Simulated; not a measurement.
# InSb3: energies, forces and stress near the listed structure

Aim: see how energy, forces, stress and gap of InSb3 answer to swapped elements, distortions that keep the symmetry. Nothing is relaxed unless a step says so.

Method: DFT PBEsol, scalar-relativistic, plane waves, PAW.

## Step 1: Starting point

Symmetry: Pm-3m, No. 221, cubic system. Conventional cell: a = 4.806 Å, b = 4.806 Å, c = 4.806 Å, α = 90.00°, β = 90.00°, γ = 90.00°. In (site symmetry m-3m) has 12 Sb at 3.40 Å as nearest neighbours. Sb (site symmetry 4/mmm) is surrounded by 4 In at 3.40 Å and 8 Sb at 3.40 Å.

Structure file:

```xyz
4
Lattice="4.8064 0.0000 0.0000 0.0000 4.8064 0.0000 0.0000 0.0000 4.8064" Properties=species:S:1:pos:R:3 pbc="T T T"
In    0.0000    0.0000    0.0000
Sb    2.4032    0.0000    2.4032
Sb    0.0000    2.4032    2.4032
Sb    2.4032    2.4032    0.0000
```

The structure comes from the Materials Project (structure only).

## Step 2: A change within the space group

The change: strain xx, yy, zz, yz, xz, xy = +0.8, +0.8, +0.8, +0.0, +0.0, +0.0 %.

input.yaml

```yaml
crystal:
  lattice:
    - [4.8426070072, 0.0, 0.0]
    - [0.0, 4.8426070072, 0.0]
    - [0.0, 0.0, 4.8426070072]
  atoms:
    - { symbol: In, position: [0.0, 0.0, 0.0] }
    - { symbol: Sb, position: [0.5, 0.0, 0.5] }
    - { symbol: Sb, position: [0.0, 0.5, 0.5] }
    - { symbol: Sb, position: [0.5, 0.5, 0.0] }
basis:
  ecutwfc: 420
kpoints:
  mp_grid: { grid: [10, 10, 10] }
hamiltonian:
  xc: pbesol
scf:
  occupations: { method: gaussian, width: 0.1 }
output:
  forces: true
  stress: true
  eigenvalues: true
```

Command:

```
dft run input.yaml --threads 1 --pin off --max-ram 1331MiB --backend cpu --events-out ev --progress --plain --runs-dir out
```

Standard output:

```text
Warning: RAYON_NUM_THREADS=1 ignored (pool sized by the plan → 1); use --threads N
Engine: dft, x86_64-unknown-linux-gnu
Pseudopotentials: kind: paw
Pseudopotential: In, paw, valence charge 13, recommended cutoff 420 eV (normal), In.paw
Pseudopotential: Sb, paw, valence charge 15, recommended cutoff 420 eV (normal), Sb.paw
Functional definition: PBEsol
  exchange = pbesol_x
  correlation = pbesol_c
Crystal: 4 atoms, lattice volume = 113.563 Å³
Basis set: ecut = 420 eV, 2205 PW (Γ), exchange–correlation on 72×72×72 points (8 copies of the dense FFT grid, shifted against one another)
Bands: 35, of which v1, the nominal top of the filled ones, is band 29 counted from 1 (28 counted from 0)
Symmetry: 48 space group operations
Space group: Pm-3m (ITA 221), of the structure as read, at distance tolerance 4.8e-5 Å
k-points: 56 of 1000
Non-local potential: In, projectors of the file, l = 0: 2, l = 1: 2, l = 2: 2, l = 3: 2
Non-local potential: Sb, projectors of the file, l = 0: 2, l = 1: 2, l = 2: 2, l = 3: 2
PAW form: soft (Blöchl's): semilocal exchange-correlation on the pseudo side does not see the compensation charge
PAW frozen core: In, regenerated for the run's functional, and the local potential with it (the file was generated under x = pbe(κ = 0.804, μ = 0.2195149727645171), c = pbe(β = 0.06672455060314922))
PAW frozen core: Sb, regenerated for the run's functional, and the local potential with it (the file was generated under x = pbe(κ = 0.804, μ = 0.2195149727645171), c = pbe(β = 0.06672455060314922))
PAW one-centre angular grid: In, 590 points (default); XC on 64 Gauss nodes
PAW one-centre angular grid: Sb, 590 points (default); XC on 64 Gauss nodes
Initial density: superposition of atomic densities (neutral atoms: chi_scale 0, normalization atom), corrected by the library's trained network
Initial wavefunctions: pseudopotential atomic-orbital guess
Functional: x = pbesol(κ = 0.804, μ = 0.12345679012345678), c = pbesol(β = 0.046)
SCF iter   1: F=—  HF=-24748.965723 eV  |F-HF|=—  |Δ(HF+E_count)|=         —  Δρ=2.47e-3  dr2=5.84e-3  ethr=1.77e-3  ⟨swp⟩=6.8  Hψ=8041  notcnv=0
preconditioner: auto → Kerker (q_TF=auto, 2.439 Å⁻¹)  [metal: Δε(μ)=0.082 eV  Ē_g=10.513 eV  σ=0.100 eV  W_gap=0.44  n_scr=26 (ndim 8)  ℏωp=18.4 eV  f_vac=0.000  D(μ)=1.52/eV (n_scr^D=6)]
SCF iter   2: F=—  HF=-24748.960180 eV  |F-HF|=—  |Δ(HF+E_count)|=   5.54e-3  Δρ=1.60e-3  dr2=2.05e-3  ethr=1.01e-5  ⟨swp⟩=2.8  Hψ=4148  notcnv=0
SCF iter   3: F=—  HF=-24748.959514 eV  |F-HF|=—  |Δ(HF+E_count)|=   6.67e-4  Δρ=5.80e-4  dr2=2.43e-4  ethr=3.53e-6  ⟨swp⟩=2.0  Hψ=3523  notcnv=0
SCF iter   4: F=—  HF=-24748.959338 eV  |F-HF|=—  |Δ(HF+E_count)|=   1.75e-4  Δρ=1.91e-4  dr2=5.14e-5  ethr=4.19e-7  ⟨swp⟩=2.0  Hψ=3488  notcnv=0
SCF iter   5: F=—  HF=-24748.959324 eV  |F-HF|=—  |Δ(HF+E_count)|=   1.42e-5  Δρ=6.01e-5  dr2=4.19e-6  ethr=8.86e-8  ⟨swp⟩=2.0  Hψ=3524  notcnv=0
SCF iter   6: F=—  HF=-24748.959322 eV  |F-HF|=—  |Δ(HF+E_count)|=   2.19e-6  Δρ=2.01e-5  dr2=3.71e-7  ethr=7.23e-9  ⟨swp⟩=2.0  Hψ=3524  notcnv=0
SCF iter   7: F=-24748.959322 eV  HF=-24748.959322 eV  |F-HF|=1.27e-8  |Δ(HF+E_count)|=   1.20e-7  Δρ=3.09e-6  dr2=2.22e-8  ethr=1.72e-10  ⟨swp⟩=8.5  Hψ=7980  notcnv=0
SCF 1 converged in 7 iterations: F = -24748.959322 eV  dr2 = 2.22e-8
SCF converged after 7 iterations
Free energy (F): -24748.959322 eV
Harris-Foulkes:  -24748.959322 eV  (|F-HF|=1.27e-8)
Internal energy: -24748.951859 eV  (E = F + TS)
E sigma→0 (E₀):  -24748.955590 eV
Entropy (-TS):   -0.007463 eV (-1.866 meV/atom)
Fermi energy:    10.198816 eV
--- Per-component energies (eV) ---
  E_band       = -511.042759
  E_kinetic    = 859.240166
  E_local      = -5578.577862  (includes V_loc(G=0)·N_el)
  E_nonlocal   = 1457.009066
  E_hartree    = 2456.962884
  E_xc         = -625.548217
  E_vxc        = -388.763902  (∫ρ·V_xc dr)
  E_paw        = -17576.438047  (= ΣΔE_a)
  E_vpaw       = -1773.879967  (= ΣTr[D̂ρ^β])
  E_aug_tail   = 0.000019  (compensation charges beyond the density's cutoff)
  E_ewald      = -5742.831342
  E_core_change = 1.231474  (= ΣΔE_core)
  E_smearing   = -0.007463  (= −TS)
  E_closure    = 0.000000  (closes the sum)
  Σ components = -24748.959322   (vs F -24748.959322, Δ=0.00e0)
--- Forces (eV/Å), atoms counted from 1 ---
  atom   1  In    -0.00000000    -0.00000000    -0.00000000
  atom   2  Sb     0.00000000    -0.00000000    -0.00000000
  atom   3  Sb     0.00000000     0.00000000    -0.00000000
  atom   4  Sb     0.00000000    -0.00000000     0.00000000
  max |Σ_I F_I| component: 1.69e-28 eV/Å
--- Stress (GPa, compression-positive) ---
       -3.626580      -0.000000       0.000000
        0.000000      -3.626580       0.000000
        0.000000       0.000000      -3.626580
  P = ⅓ Tr σ = -3.6266 GPa (-36.266 kbar)
--- Band table (eV; the first three rows and the last of 56) ---
  k-point 0: bands = ["-18.9115", "-18.9115", "-18.9115", "-18.9089", "-18.8592", "-18.8592", "-18.8574", "-18.8574", "-18.8432", "-18.8432", "-18.8432", "-18.8196", "-18.8196", "-18.8196", "-18.8094", "-4.1294", "-4.1294", "-4.1148", "-4.1148", "-4.1148", "-1.7456", "2.7651", "2.7651", "6.1022", "6.1022", "6.1022", "6.6839", "10.7156", "10.7156", "10.7156", "11.9717", "11.9717", "11.9717", "14.9742", "14.9742"]
  k-point 1: bands = ["-18.9113", "-18.9093", "-18.9093", "-18.9078", "-18.8598", "-18.8588", "-18.8577", "-18.8568", "-18.8434", "-18.8432", "-18.8432", "-18.8218", "-18.8218", "-18.8196", "-18.8104", "-4.1289", "-4.1280", "-4.1159", "-4.1159", "-4.1148", "-1.6863", "2.5175", "2.7776", "5.8972", "6.1716", "6.1716", "7.2607", "10.5110", "10.5793", "10.5793", "11.6250", "11.8368", "11.8368", "15.0855", "15.3462"]
  k-point 2: bands = ["-18.9108", "-18.9045", "-18.9029", "-18.9029", "-18.8625", "-18.8584", "-18.8579", "-18.8540", "-18.8438", "-18.8434", "-18.8434", "-18.8283", "-18.8283", "-18.8196", "-18.8133", "-4.1277", "-4.1244", "-4.1186", "-4.1186", "-4.1147", "-1.5100", "1.9262", "2.8110", "5.8043", "6.3773", "6.3773", "8.2917", "10.0681", "10.0871", "10.0871", "10.9706", "11.7794", "11.7794", "15.2277", "15.7081"]
  k-point 55: bands = ["-18.8923", "-18.8923", "-18.8923", "-18.8794", "-18.8794", "-18.8794", "-18.8649", "-18.8568", "-18.8568", "-18.8568", "-18.8358", "-18.8358", "-18.8164", "-18.8164", "-18.8164", "-4.1450", "-4.1450", "-4.1450", "-4.0995", "-4.0995", "1.3195", "1.3195", "1.3195", "4.7762", "5.4369", "5.4369", "5.4369", "5.5449", "13.6533", "13.6533", "13.7393", "13.7393", "13.7393", "16.5274", "16.5274"]
```

Run time: 23 s. Hardware: 1 thread of an x86-64 CPU, shared host; peak memory 0.49 GiB.

## Step 3: One element swapped, cell strained: Sb → P, first probe

What differs from the listed cell: P takes all sites of Sb, and lengths are scaled by 0.897 as a first guess of the size; strain xx, yy, zz, yz, xz, xy = +0.5, +0.5, +0.5, +0.0, +0.0, +0.0 %.

input.yaml

```yaml
crystal:
  lattice:
    - [4.3332725646, 0.0, 0.0]
    - [0.0, 4.3332725646, 0.0]
    - [0.0, 0.0, 4.3332725646]
  atoms:
    - { symbol: In, position: [0.0, 0.0, 0.0] }
    - { symbol: P, position: [0.5, 0.0, 0.5] }
    - { symbol: P, position: [0.0, 0.5, 0.5] }
    - { symbol: P, position: [0.5, 0.5, 0.0] }
basis:
  ecutwfc: 420
kpoints:
  mp_grid: { grid: [4, 4, 4] }
hamiltonian:
  xc: pbesol
scf:
  occupations: { method: gaussian, width: 0.1 }
output:
  forces: true
  stress: true
  eigenvalues: true
```

Command:

```
dft run input.yaml --threads 1 --pin off --max-ram 1331MiB --backend cpu --events-out ev --progress --plain --runs-dir out
```

Standard output:

```text
[... 31 lines left out ...]
SCF 1 converged in 6 iterations: F = -7742.736499 eV  dr2 = 5.73e-9
SCF converged after 6 iterations
Free energy (F): -7742.736499 eV
Harris-Foulkes:  -7742.736499 eV  (|F-HF|=5.88e-10)
Internal energy: -7742.726586 eV  (E = F + TS)
E sigma→0 (E₀):  -7742.731542 eV
Entropy (-TS):   -0.009913 eV (-2.478 meV/atom)
Fermi energy:    7.943226 eV
--- Per-component energies (eV) ---
  E_band       = -3.432448
  E_kinetic    = 436.821631
  E_local      = -1371.267290  (includes V_loc(G=0)·N_el)
  E_nonlocal   = 469.855028
  E_hartree    = 528.776970
  E_xc         = -389.812457
  E_vxc        = -273.307586  (∫ρ·V_xc dr)
  E_paw        = -5744.552130  (= ΣΔE_a)
  E_vpaw       = -323.089276  (= ΣTr[D̂ρ^β])
  E_aug_tail   = 0.000036  (compensation charges beyond the density's cutoff)
  E_ewald      = -1672.922564
  E_core_change = 0.374191  (= ΣΔE_core)
  E_smearing   = -0.009913  (= −TS)
  E_closure    = 0.000000  (closes the sum)
  Σ components = -7742.736499   (vs F -7742.736499, Δ=0.00e0)
--- Forces (eV/Å), atoms counted from 1 ---
  atom   1  In    -0.00000000     0.00000000    -0.00000000
  atom   2  P     -0.00000000    -0.00000000     0.00000000
  atom   3  P      0.00000000    -0.00000000     0.00000000
  atom   4  P      0.00000000    -0.00000000    -0.00000000
  max |Σ_I F_I| component: 1.61e-30 eV/Å
--- Stress (GPa, compression-positive) ---
       -9.879666       0.000000       0.000000
        0.000000      -9.879666       0.000000
       -0.000000       0.000000      -9.879666
  P = ⅓ Tr σ = -9.8797 GPa (-98.797 kbar)
--- Band table (eV; the first three rows and the last of 10) ---
  k-point 0: bands = ["-5.9297", "-5.9297", "-5.8713", "-5.8713", "-5.8713", "-4.7310", "0.3496", "0.3496", "3.8587", "3.8587", "3.8587", "5.5109", "8.4882", "8.4882", "8.4882", "10.2832", "10.2832", "10.2832"]
  k-point 1: bands = ["-5.9199", "-5.9084", "-5.8844", "-5.8844", "-5.8705", "-4.3057", "-0.9654", "0.4115", "3.9676", "4.3241", "4.3241", "7.4514", "7.6225", "7.6225", "7.6992", "8.9257", "9.9235", "9.9235"]
  k-point 2: bands = ["-5.9101", "-5.8974", "-5.8974", "-5.8885", "-5.8696", "-3.3822", "-2.5171", "0.4777", "4.3277", "5.3617", "5.3617", "6.0674", "6.0674", "7.1042", "7.4290", "10.1879", "10.1879", "10.9475"]
  k-point 9: bands = ["-5.9666", "-5.9666", "-5.9666", "-5.8372", "-5.8372", "-1.1396", "-1.1396", "-1.1396", "2.5812", "3.0036", "3.0036", "3.0036", "4.0148", "11.1624", "11.1624", "11.1624", "11.3357", "11.3357"]
```

Wall time 3.5 s (1 thread of an x86-64 CPU, shared host); peak memory 0.33 GiB.

## Step 4: Substitution of an element, cell strained: Sb → P

input.yaml, as its differences from that of step 3:

```diff
@@ -13,3 +13,3 @@
 kpoints:
-  mp_grid: { grid: [4, 4, 4] }
+  mp_grid: { grid: [10, 10, 10] }
 hamiltonian:
@@ -22 +22,2 @@
   eigenvalues: true
+  populations: true
```

Command:

```
dft run input.yaml --threads 1 --pin off --max-ram 1331MiB --backend cpu --events-out ev --progress --plain --runs-dir out
```

Standard output:

```text
Warning: RAYON_NUM_THREADS=1 ignored (pool sized by the plan → 1); use --threads N
[... 3 set-up lines as earlier in the session ...]
Pseudopotential: P, paw, valence charge 5, recommended cutoff 420 eV (normal), P.paw
[... 3 set-up lines as earlier in the session ...]
Crystal: 4 atoms, lattice volume = 81.367 Å³
Basis set: ecut = 420 eV, 1575 PW (Γ), exchange–correlation on 60×60×60 points (8 copies of the dense FFT grid, shifted against one another)
Bands: 18, of which v1, the nominal top of the filled ones, is band 14 counted from 1 (13 counted from 0)
[... 1 set-up line as earlier in the session ...]
Space group: Pm-3m (ITA 221), of the structure as read, at distance tolerance 4.3e-5 Å
k-points: 56 of 1000
[... 1 set-up line as earlier in the session ...]
Non-local potential: P, projectors of the file, l = 0: 2, l = 1: 2, l = 2: 2
[... 2 set-up lines as earlier in the session ...]
PAW frozen core: P, regenerated for the run's functional, and the local potential with it (the file was generated under x = pbe(κ = 0.804, μ = 0.2195149727645171), c = pbe(β = 0.06672455060314922))
[... 1 set-up line as earlier in the session ...]
PAW one-centre angular grid: P, 110 points (default); XC on 64 Gauss nodes
[... 3 set-up lines as earlier in the session ...]
SCF iter   1: F=—  HF=-7742.677546 eV  |F-HF|=—  |Δ(HF+E_count)|=         —  Δρ=3.60e-3  dr2=1.72e-2  ethr=1.77e-3  ⟨swp⟩=8.0  Hψ=6012  notcnv=0
preconditioner: auto → Kerker (q_TF=auto, 2.284 Å⁻¹)  [metal: Δε(μ)=0.091 eV  Ē_g=9.929 eV  σ=0.100 eV  W_gap=0.45  n_scr=18 (ndim 8)  ℏωp=21.8 eV  f_vac=0.000  D(μ)=1.32/eV (n_scr^D=6)]
SCF iter   2: F=—  HF=-7742.671426 eV  |F-HF|=—  |Δ(HF+E_count)|=   6.12e-3  Δρ=2.07e-3  dr2=5.93e-3  ethr=6.14e-5  ⟨swp⟩=1.9  Hψ=1719  notcnv=0  defer=1
SCF iter   3: F=—  HF=-7742.669717 eV  |F-HF|=—  |Δ(HF+E_count)|=   1.71e-3  Δρ=4.35e-4  dr2=1.39e-4  ethr=2.12e-5  ⟨swp⟩=3.0  Hψ=1891  notcnv=0  defer=1
SCF iter   4: F=—  HF=-7742.669681 eV  |F-HF|=—  |Δ(HF+E_count)|=   3.69e-5  Δρ=8.51e-5  dr2=6.44e-6  ethr=4.95e-7  ⟨swp⟩=2.0  Hψ=1783  notcnv=0  defer=1
SCF iter   5: F=—  HF=-7742.669669 eV  |F-HF|=—  |Δ(HF+E_count)|=   1.20e-5  Δρ=3.19e-5  dr2=9.14e-7  ethr=2.30e-8  ⟨swp⟩=2.2  Hψ=1783  notcnv=0  defer=1
SCF iter   6: F=-7742.669668 eV  HF=-7742.669668 eV  |F-HF|=2.74e-8  |Δ(HF+E_count)|=   1.67e-7  Δρ=8.25e-6  dr2=8.06e-8  ethr=3.57e-10  ⟨swp⟩=6.4  Hψ=5438  notcnv=0
SCF 1 converged in 6 iterations: F = -7742.669668 eV  dr2 = 8.06e-8
SCF converged after 6 iterations
Free energy (F): -7742.669668 eV
Harris-Foulkes:  -7742.669668 eV  (|F-HF|=2.74e-8)
Internal energy: -7742.662380 eV  (E = F + TS)
E sigma→0 (E₀):  -7742.666024 eV
Entropy (-TS):   -0.007288 eV (-1.822 meV/atom)
Fermi energy:    8.290589 eV
--- Per-component energies (eV) ---
  E_band       = -3.834260
  E_kinetic    = 436.814530
  E_local      = -1370.726911  (includes V_loc(G=0)·N_el)
  E_nonlocal   = 469.800141
  E_hartree    = 528.441351
  E_xc         = -389.666398
  E_vxc        = -273.140718  (∫ρ·V_xc dr)
  E_paw        = -5744.776756  (= ΣΔE_a)
  E_vpaw       = -323.463376  (= ΣTr[D̂ρ^β])
  E_aug_tail   = 0.000036  (compensation charges beyond the density's cutoff)
  E_ewald      = -1672.922564
  E_core_change = 0.374191  (= ΣΔE_core)
  E_smearing   = -0.007288  (= −TS)
  E_closure    = -0.000000  (closes the sum)
  Σ components = -7742.669668   (vs F -7742.669668, Δ=0.00e0)
--- Forces (eV/Å), atoms counted from 1 ---
  atom   1  In    -0.00000000     0.00000000     0.00000000
  atom   2  P      0.00000000    -0.00000000     0.00000000
  atom   3  P      0.00000000     0.00000000     0.00000000
  atom   4  P      0.00000000     0.00000000     0.00000000
  max |Σ_I F_I| component: 5.62e-30 eV/Å
--- Stress (GPa, compression-positive) ---
      -10.373284      -0.000000       0.000000
       -0.000000     -10.373284       0.000000
        0.000000       0.000000     -10.373284
  P = ⅓ Tr σ = -10.3733 GPa (-103.733 kbar)
--- Band table (eV; the first three rows and the last of 56) ---
  k-point 0: bands = ["-5.9790", "-5.9790", "-5.9212", "-5.9212", "-5.9212", "-4.7272", "0.3542", "0.3542", "3.8625", "3.8625", "3.8625", "5.4946", "8.4895", "8.4895", "8.4895", "10.2899", "10.2899", "10.2899"]
  k-point 1: bands = ["-5.9772", "-5.9748", "-5.9237", "-5.9237", "-5.9211", "-4.6583", "0.0817", "0.3658", "3.8403", "3.9383", "3.9383", "5.9278", "8.3133", "8.3724", "8.3724", "9.9436", "10.1185", "10.1185"]
  k-point 2: bands = ["-5.9724", "-5.9642", "-5.9302", "-5.9302", "-5.9206", "-4.4533", "-0.5737", "0.3970", "3.8919", "4.1628", "4.1628", "6.9107", "7.9138", "7.9473", "7.9473", "9.2402", "9.9329", "9.9329"]
  k-point 55: bands = ["-6.0149", "-6.0149", "-6.0149", "-5.8873", "-5.8873", "-1.1346", "-1.1346", "-1.1346", "2.6004", "2.9994", "2.9994", "2.9994", "3.9891", "11.1636", "11.1636", "11.1636", "11.3506", "11.3506"]
--- Löwdin populations: 4 sites ---
  site symbol       q [e]
     0     In     12.9165
     1      P      4.9612
     2      P      4.9612
     3      P      4.9612
  spilling = 0.007135 (of n_electrons = 28.000000)
```

It took 13 s on 1 thread of an x86-64 CPU, shared host; peak memory 0.37 GiB.

Site by site:

```
atom  Löwdin electrons
 In1             12.92
  P2              4.96
  P3              4.96
  P4              4.96
```

The Löwdin counts miss 0.20 of the 28 electrons, which the atomic orbitals do not span, so they are no charges.

## Step 5: Results

| step | case | energy (meV/atom) | pressure (GPa) | largest force (eV/Å) | gap on the mesh (eV) |
| --- | --- | --- | --- | --- | --- |
| 2 | a change within the space group | +0.0 | -3.6 | 0.00 | 0.00 |
| 4 | substitution of an element, cell strained: Sb → P | n/a | -10.4 | 0.00 | 0.00 |

Energies are counted from step 2, with the smearing taken to zero. Other atoms or functionals have another zero of energy (n/a). A gap of 0.00 means none on the mesh at this level.

In words: The runs treat Sb without spin-orbit coupling.
